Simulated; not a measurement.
# GeH4+ (doublet): one geometry, many settings at scale of all distances = 1.747

Aim: run GeH4+ (doublet) at one geometry under a spread of methods and options, and see what each costs and gives.

Computed with an electronic-structure code, Gaussian basis. Level: the settings change from run to run.

13 further runs of the same task are left out: 10 that didn't finish, 3 set aside as unsound or not needed.

**1. The geometry**

The geometry derives from a PBE0/def2-TZVP stationary point (not a proven minimum). All distances are scaled together. No spin-orbit coupling is included. The filled d shell of Ge may be among the frozen orbitals whatever the setting's name suggests; the logs give the count.

5 atoms, charge 1, spin multiplicity 2.

Atoms are counted from 1 here; the program's logs count them from 0.

No contacts short enough for the rule that draws bonds.

**2. CCSDT on ROHF/6-31G**

File in.yaml:

```yaml
crystal:
  periodic: [false, false, false]
  atoms:
    - {symbol: Ge, position_ang: [0.000000, 0.000000, 0.000000]}
    - {symbol: H, position_ang: [0.980597, 1.806267, 1.803936]}
    - {symbol: H, position_ang: [-0.995550, -1.798868, 1.803140]}
    - {symbol: H, position_ang: [-0.976964, 1.800838, -1.811321]}
    - {symbol: H, position_ang: [0.991917, -1.808237, -1.795755]}
basis:
  gaussian: {orbitals: 6-31G}
total_charge: 1
magnetization: {spin_polarized: false, initial_magnetization: 1}
correlation: {method: ccsdt, electrons: outside_noble_gas}
scf: {lower_state_search: light}
```

Launch:

```sh
$ dft run in.yaml --threads 1 --pin off --events-out ev --progress --plain --max-ram 2393MiB
```

The log of the run:

```text
Functional definition: HF
  name "HF"
  cite "Fock, Z. Phys. 61, 126 (1930) doi:10.1007/BF01340294"
  parent pbe
  exchange = exact_x
  correlation = 0
608 factors; integrals over basis functions are off by at most 7.3e-8 eV
mean field evaluation 1: about -56504.0787 eV, gradient 3.5e0 eV
mean field evaluation 2: about -56504.0843 eV, gradient 3.5e0 eV
mean field evaluation 4: about -56504.2419 eV, gradient 7.3e-1 eV
mean field evaluation 8: about -56504.2510 eV, gradient 1.4e-1 eV
mean field evaluation 16: about -56504.2514 eV, gradient 2.2e-4 eV
mean field evaluation 32: about -56505.5111 eV, gradient 1.9e0 eV
mean field evaluation 64: about -56503.2332 eV, gradient 6.5e0 eV
mean field evaluation 96: about -56505.5729 eV, gradient 7.2e-1 eV
mean field evaluation 128: about -56496.0161 eV, gradient 1.0e1 eV
mean field evaluation 160: about -56504.5963 eV, gradient 1.0e0 eV
mean field evaluation 192: about -56504.5255 eV, gradient 9.0e-1 eV
mean field evaluation 224: about -56501.6534 eV, gradient 1.1e0 eV
mean field evaluation 256: about -56502.3710 eV, gradient 1.0e-3 eV
mean field evaluation 288: about -56503.8433 eV, gradient 6.8e-1 eV
mean field evaluation 320: about -56501.7735 eV, gradient 3.2e-1 eV
mean field evaluation 352: about -56500.8450 eV, gradient 7.1e-5 eV
mean field evaluation 384: about -56503.8543 eV, gradient 2.0e-1 eV
mean field evaluation 416: about -56501.7746 eV, gradient 1.3e0 eV
mean field evaluation 448: about -56501.3347 eV, gradient 1.2e0 eV
mean field evaluation 480: about -56498.9048 eV, gradient 1.2e1 eV
mean field evaluation 512: about -56504.2514 eV, gradient 3.4e-3 eV
mean field evaluation 544: about -56499.3033 eV, gradient 6.1e0 eV
mean field evaluation 576: about -56499.3543 eV, gradient 5.3e0 eV
mean field -56505.58218837 eV, -2076.5418445633 hartree, gradient 3.9e-6 eV, S^2 0.750000; 12 other end points of the search recorded, 0 dependent functions left out
mean field evaluation 608: about -56504.6701 eV, gradient 3.1e0 eV
mean field evaluation 640: about -56507.1526 eV, gradient 1.1e-6 eV
mean field evaluation 672: about -56510.5717 eV, gradient 1.5e-3 eV
mean field evaluation 704: about -56510.5351 eV, gradient 8.1e-1 eV
mean field evaluation 736: about -56510.5555 eV, gradient 1.4e-2 eV
mean field evaluation 768: about -56510.5555 eV, gradient 2.0e-3 eV
mean field evaluation 800: about -56503.8927 eV, gradient 4.8e0 eV
mean field evaluation 832: about -56504.2577 eV, gradient 6.9e-1 eV
mean field evaluation 864: about -56503.8553 eV, gradient 6.4e-2 eV
determinant -56505.58218837 eV, -2076.5418445633 hartree, with singles and doubles -56511.05911348 eV, -2076.7431178486 hartree
determinant -56504.50301657 eV, -2076.5021857311 hartree, with singles and doubles -56510.97146775 eV, -2076.7398969276 hartree
determinant -56504.25142783 eV, -2076.4929400155 hartree, with singles and doubles -56510.45485356 eV, -2076.7209117064 hartree
determinant -56503.85537335 eV, -2076.4783852817 hartree, with singles and doubles -56510.93432265 eV, -2076.7385318703 hartree
determinant -56503.19340026 eV, -2076.4540582195 hartree, with singles and doubles -56509.51495114 eV, -2076.6863709294 hartree
determinant -56502.37097009 eV, -2076.4238344684 hartree, with singles and doubles -56510.06121720 eV, -2076.7064458368 hartree
determinant -56505.58218837 eV, -2076.5418445633 hartree, with singles and doubles -56511.43290715 eV, -2076.7568545128 hartree
determinant -56504.50301657 eV, -2076.5021857311 hartree, with singles and doubles -56511.54846501 eV, -2076.7611011859 hartree
determinant -56503.85537335 eV, -2076.4783852817 hartree, with no singles and doubles
mean field evaluation 896: about -56504.5030 eV, gradient 4.4e-6 eV
unrestricted determinant -56510.57172939 eV, -2076.7252068137 hartree, S^2 2.5122
14 core orbitals not correlated: weight in the atoms' cores, before any rotation towards them, 1.000 or more for the frozen orbitals, at most 0.000 for the correlated occupied ones
reference -56504.50301657 eV, -2076.5021857311 hartree; 4, 3 occupied and 19, 20 virtual orbitals, 608 factors
second order -3.54772721 eV of doubles, -0.53141261 eV of singles
cycle   1  -7.04544800 eV  change    4.5e-7 eV  update   9.2e-2
cycle   2  -7.20262001 eV  change   -1.6e-1 eV  update   5.5e-2
cycle   3  -7.27437156 eV  change   -7.2e-2 eV  update   3.9e-2
cycle   4  -7.35462923 eV  change   -8.0e-2 eV  update   3.2e-2
cycle   5  -7.37871292 eV  change   -2.4e-2 eV  update   2.7e-2
cycle   6  -7.34259836 eV  change    3.6e-2 eV  update   2.4e-2
cycle   7  -7.40349645 eV  change   -6.1e-2 eV  update   2.2e-2
cycle   8  -7.42048669 eV  change   -1.7e-2 eV  update   1.6e-2
cycle   9  -7.42457272 eV  change   -4.1e-3 eV  update   1.4e-2
cycle  10  -7.42104501 eV  change    3.5e-3 eV  update   1.1e-2
cycle  11  -7.43705555 eV  change   -1.6e-2 eV  update   1.0e-2
cycle  12  -7.42402041 eV  change    1.3e-2 eV  update   8.8e-3
cycle  13  -7.44130309 eV  change   -1.7e-2 eV  update   1.1e-2
cycle  14  -7.43676240 eV  change    4.5e-3 eV  update   7.2e-3
cycle  15  -7.43256174 eV  change    4.2e-3 eV  update   6.6e-3
cycle  16  -7.43806379 eV  change   -5.5e-3 eV  update   5.9e-3
cycle  17  -7.44086248 eV  change   -2.8e-3 eV  update   5.0e-3
cycle  18  -7.44324511 eV  change   -2.4e-3 eV  update   4.7e-3
cycle  19  -7.44908248 eV  change   -5.8e-3 eV  update   4.3e-3
cycle  20  -7.44418506 eV  change    4.9e-3 eV  update   3.8e-3
cycle  21  -7.44855807 eV  change   -4.4e-3 eV  update   3.5e-3
cycle  22  -7.44668184 eV  change    1.9e-3 eV  update   3.2e-3
cycle  23  -7.44696094 eV  change   -2.8e-4 eV  update   2.8e-3
cycle  24  -7.44583865 eV  change    1.1e-3 eV  update   2.6e-3
cycle  25  -7.44723700 eV  change   -1.4e-3 eV  update   2.3e-3
cycle  26  -7.44680699 eV  change    4.3e-4 eV  update   2.1e-3
cycle  27  -7.44647984 eV  change    3.3e-4 eV  update   2.0e-3
cycle  28  -7.44694431 eV  change   -4.6e-4 eV  update   1.9e-3
cycle  29  -7.44683286 eV  change    1.1e-4 eV  update   1.8e-3
cycle  30  -7.44832611 eV  change   -1.5e-3 eV  update   1.8e-3
cycle  31  -7.45048309 eV  change   -2.2e-3 eV  update   1.8e-3
cycle  32  -7.45106381 eV  change   -5.8e-4 eV  update   1.5e-3
cycle  33  -7.45154441 eV  change   -4.8e-4 eV  update   1.5e-3
cycle  34  -7.45517982 eV  change   -3.6e-3 eV  update   1.3e-3
cycle  35  -7.45527291 eV  change   -9.3e-5 eV  update   1.3e-3
cycle  36  -7.45681320 eV  change   -1.5e-3 eV  update   1.1e-3
cycle  37  -7.45633315 eV  change    4.8e-4 eV  update   1.0e-3
cycle  38  -7.45677003 eV  change   -4.4e-4 eV  update   8.3e-4
cycle  39  -7.45741084 eV  change   -6.4e-4 eV  update   7.7e-4
cycle  40  -7.45796302 eV  change   -5.5e-4 eV  update   7.3e-4
cycle  41  -7.45895902 eV  change   -1.0e-3 eV  update   6.8e-4
cycle  42  -7.45841200 eV  change    5.5e-4 eV  update   6.5e-4
cycle  43  -7.45892667 eV  change   -5.1e-4 eV  update   5.8e-4
cycle  44  -7.45877866 eV  change    1.5e-4 eV  update   5.2e-4
cycle  45  -7.45900965 eV  change   -2.3e-4 eV  update   4.6e-4
cycle  46  -7.45926827 eV  change   -2.6e-4 eV  update   4.3e-4
cycle  47  -7.45950936 eV  change   -2.4e-4 eV  update   3.9e-4
cycle  48  -7.45944303 eV  change    6.6e-5 eV  update   3.5e-4
cycle  49  -7.45966595 eV  change   -2.2e-4 eV  update   3.2e-4
cycle  50  -7.45964797 eV  change    1.8e-5 eV  update   2.8e-4
cycle  51  -7.45985880 eV  change   -2.1e-4 eV  update   2.6e-4
cycle  52  -7.46003851 eV  change   -1.8e-4 eV  update   2.2e-4
cycle  53  -7.46022057 eV  change   -1.8e-4 eV  update   2.0e-4
cycle  54  -7.46014335 eV  change    7.7e-5 eV  update   1.6e-4
cycle  55  -7.46014068 eV  change    2.7e-6 eV  update   1.4e-4
cycle  56  -7.46008470 eV  change    5.6e-5 eV  update   1.2e-4
cycle  57  -7.46006385 eV  change    2.1e-5 eV  update   1.1e-4
cycle  58  -7.46011002 eV  change   -4.6e-5 eV  update   1.0e-4
cycle  59  -7.46016181 eV  change   -5.2e-5 eV  update   9.2e-5
cycle  60  -7.46016704 eV  change   -5.2e-6 eV  update   8.3e-5
cycle  61  -7.46018069 eV  change   -1.4e-5 eV  update   7.8e-5
cycle  62  -7.46015119 eV  change    3.0e-5 eV  update   7.6e-5
cycle  63  -7.46012607 eV  change    2.5e-5 eV  update   6.9e-5
cycle  64  -7.46010667 eV  change    1.9e-5 eV  update   6.5e-5
cycle  65  -7.46009098 eV  change    1.6e-5 eV  update   6.0e-5
cycle  66  -7.46008855 eV  change    2.4e-6 eV  update   5.6e-5
cycle  67  -7.46008561 eV  change    2.9e-6 eV  update   5.4e-5
cycle  68  -7.46008065 eV  change    5.0e-6 eV  update   5.3e-5
cycle  69  -7.46006704 eV  change    1.4e-5 eV  update   5.2e-5
cycle  70  -7.46003313 eV  change    3.4e-5 eV  update   5.1e-5
cycle  71  -7.45999565 eV  change    3.7e-5 eV  update   4.8e-5
cycle  72  -7.45998803 eV  change    7.6e-6 eV  update   4.5e-5
cycle  73  -7.45996981 eV  change    1.8e-5 eV  update   4.3e-5
cycle  74  -7.45995277 eV  change    1.7e-5 eV  update   4.1e-5
cycle  75  -7.45992519 eV  change    2.8e-5 eV  update   3.9e-5
cycle  76  -7.45988189 eV  change    4.3e-5 eV  update   3.6e-5
cycle  77  -7.45985241 eV  change    2.9e-5 eV  update   3.2e-5
cycle  78  -7.45984889 eV  change    3.5e-6 eV  update   2.9e-5
cycle  79  -7.45982806 eV  change    2.1e-5 eV  update   2.8e-5
cycle  80  -7.45981640 eV  change    1.2e-5 eV  update   2.6e-5
cycle  81  -7.45982158 eV  change   -5.2e-6 eV  update   2.4e-5
cycle  82  -7.45980414 eV  change    1.7e-5 eV  update   2.2e-5
cycle  83  -7.45980553 eV  change   -1.4e-6 eV  update   1.9e-5
cycle  84  -7.45980533 eV  change    2.0e-7 eV  update   1.8e-5
cycle  85  -7.45979176 eV  change    1.4e-5 eV  update   1.7e-5
cycle  86  -7.45978224 eV  change    9.5e-6 eV  update   1.5e-5
cycle  87  -7.45977452 eV  change    7.7e-6 eV  update   1.2e-5
cycle  88  -7.45977088 eV  change    3.6e-6 eV  update   1.0e-5
cycle  89  -7.45977348 eV  change   -2.6e-6 eV  update   9.3e-6
cycle  90  -7.45977555 eV  change   -2.1e-6 eV  update   8.9e-6
cycle  91  -7.45978019 eV  change   -4.6e-6 eV  update   8.1e-6
cycle  92  -7.45978602 eV  change   -5.8e-6 eV  update   7.4e-6
cycle  93  -7.45978871 eV  change   -2.7e-6 eV  update   7.1e-6
cycle  94  -7.45979085 eV  change   -2.1e-6 eV  update   6.5e-6
cycle  95  -7.45979414 eV  change   -3.3e-6 eV  update   6.1e-6
cycle  96  -7.45979413 eV  change    1.4e-8 eV  update   5.4e-6
cycle  97  -7.45979422 eV  change   -9.1e-8 eV  update   4.8e-6
cycle  98  -7.45979357 eV  change    6.5e-7 eV  update   4.4e-6
cycle  99  -7.45979142 eV  change    2.1e-6 eV  update   4.1e-6
cycle 100  -7.45979149 eV  change   -6.2e-8 eV  update   3.6e-6
cycle 101  -7.45979088 eV  change    6.1e-7 eV  update   3.3e-6
cycle 102  -7.45979053 eV  change    3.5e-7 eV  update   3.1e-6
cycle 103  -7.45979201 eV  change   -1.5e-6 eV  update   2.9e-6
cycle 104  -7.45979351 eV  change   -1.5e-6 eV  update   2.8e-6
cycle 105  -7.45979618 eV  change   -2.7e-6 eV  update   2.6e-6
cycle 106  -7.45979860 eV  change   -2.4e-6 eV  update   2.3e-6
cycle 107  -7.45979967 eV  change   -1.1e-6 eV  update   2.1e-6
cycle 108  -7.45980122 eV  change   -1.5e-6 eV  update   1.9e-6
cycle 109  -7.45980278 eV  change   -1.6e-6 eV  update   1.7e-6
cycle 110  -7.45980366 eV  change   -8.8e-7 eV  update   1.5e-6
cycle 111  -7.45980437 eV  change   -7.1e-7 eV  update   1.4e-6
cycle 112  -7.45980585 eV  change   -1.5e-6 eV  update   1.4e-6
cycle 113  -7.45980731 eV  change   -1.5e-6 eV  update   1.3e-6
cycle 114  -7.45980862 eV  change   -1.3e-6 eV  update   1.2e-6
cycle 115  -7.45981094 eV  change   -2.3e-6 eV  update   1.1e-6
cycle 116  -7.45981253 eV  change   -1.6e-6 eV  update   9.8e-7
cycle 117  -7.45981387 eV  change   -1.3e-6 eV  update   9.1e-7
cycle 118  -7.45981519 eV  change   -1.3e-6 eV  update   8.7e-7
cycle 119  -7.45981597 eV  change   -7.8e-7 eV  update   8.3e-7
cycle 120  -7.45981627 eV  change   -3.1e-7 eV  update   8.0e-7
cycle 121  -7.45981636 eV  change   -8.6e-8 eV  update   7.8e-7
cycle 122  -7.45981689 eV  change   -5.3e-7 eV  update   7.5e-7
cycle 123  -7.45981813 eV  change   -1.2e-6 eV  update   7.0e-7
cycle 124  -7.45981891 eV  change   -7.8e-7 eV  update   6.2e-7
cycle 125  -7.45982001 eV  change   -1.1e-6 eV  update   5.6e-7
cycle 126  -7.45982076 eV  change   -7.6e-7 eV  update   5.2e-7
WARN: these amplitudes may be one of several solutions (largest doubles amplitude 0.42, level shift 1.29 eV)
Total energy: -56511.96283733 eV, -2076.7763290878 hartree
```

Run time: 22 s. Hardware: 1 thread of Arm Neoverse V2, shared host.

From the report: correlation -7.4598 eV; T1 0.153; largest double amplitude 0.42. The report flags that the cluster equations may have other roots.

**3. NEVPT2(3,10)/def2-SVP**

Changes to in.yaml since step 2:

```diff
@@ -9,6 +9,7 @@
 basis:
-  gaussian: {orbitals: 6-31G}
+  gaussian: {orbitals: def2-SVP}
 total_charge: 1
 magnetization: {spin_polarized: false, initial_magnetization: 1}
-correlation: {method: ccsdt, electrons: outside_noble_gas}
-scf: {lower_state_search: light}
+correlation: {method: sc_nevpt2, electrons: outside_noble_gas, active_space: {window: {electrons: 3, orbitals: 10}}}
+accuracy: high
+output: {forces: true}
```

Launched as before.

The log of the run:

```text
Functional definition: HF
  name "HF"
  cite "Fock, Z. Phys. 61, 126 (1930) doi:10.1007/BF01340294"
  parent pbe
  exchange = exact_x
  correlation = 0
946 factors; integrals over basis functions are off by at most 3.8e-9 eV
mean field evaluation 1: about -56506.0304 eV, gradient 4.4e0 eV
mean field evaluation 2: about -56506.0396 eV, gradient 4.4e0 eV
mean field evaluation 4: about -56506.2376 eV, gradient 5.8e-1 eV
mean field evaluation 8: about -56506.2444 eV, gradient 8.2e-4 eV
mean field evaluation 16: about -56506.2444 eV, gradient 4.3e-4 eV
mean field evaluation 32: about -56506.2444 eV, gradient 2.0e-7 eV
mean field evaluation 64: about -56507.5875 eV, gradient 5.8e-4 eV
mean field evaluation 96: about -56505.9189 eV, gradient 2.6e-5 eV
mean field evaluation 128: about -56507.5795 eV, gradient 7.0e-1 eV
mean field -56507.58747649 eV, -2076.6155375425 hartree, gradient 2.1e-8 eV, S^2 0.750000; 11 other end points of the search recorded, 0 dependent functions left out
reference -56506.24435171 eV, -2076.5661786173 hartree; 18, 17 occupied and 34, 35 virtual orbitals, 946 factors
state -56511.00038005 eV, -2076.7409594351 hartree
state -56511.00038005 eV, -2076.7409594351 hartree; corrected -56512.70979875 eV, -2076.8037794135 hartree
WARN: 5 active orbitals are nearly empty or full. The corrections depend on them more than the energy does, and are more stable in an active space without them
the calculation of the forces begins
WARN: the results are in doubt because the forces break the atoms' symmetry
Total energy: -56512.70979875 eV, -2076.8037794135 hartree
Atom 0 at     0.000000     0.000000     0.000000 Å, force     0.052680     1.798857     1.791784 eV/Å
Atom 1 at     0.980597     1.806267     1.803936 Å, force    -0.639401    -1.759076    -1.755183 eV/Å
Atom 2 at    -0.995550    -1.798868     1.803140 Å, force     0.171657     0.053080    -0.137290 eV/Å
Atom 3 at    -0.976964     1.800838    -1.811321 Å, force     0.170670    -0.137952     0.054525 eV/Å
Atom 4 at     0.991917    -1.808237    -1.795755 Å, force     0.244394     0.045091     0.046164 eV/Å
Dipole moment:     0.119656    -0.319314    -0.317396 e Å
In doubt: the forces break the atoms' symmetry
```

Run time: 73 s. Hardware: 1 thread of Arm Neoverse V2, shared host.

From the report: 222 determinants; active occupations 1.15, 1.01, 0.84, 0.00, 0.00, 0.00, 0.00, 0.00, 0.00, 0.00. Mind the lines of doubt at the end of the log.

[end of part 1 of 2]
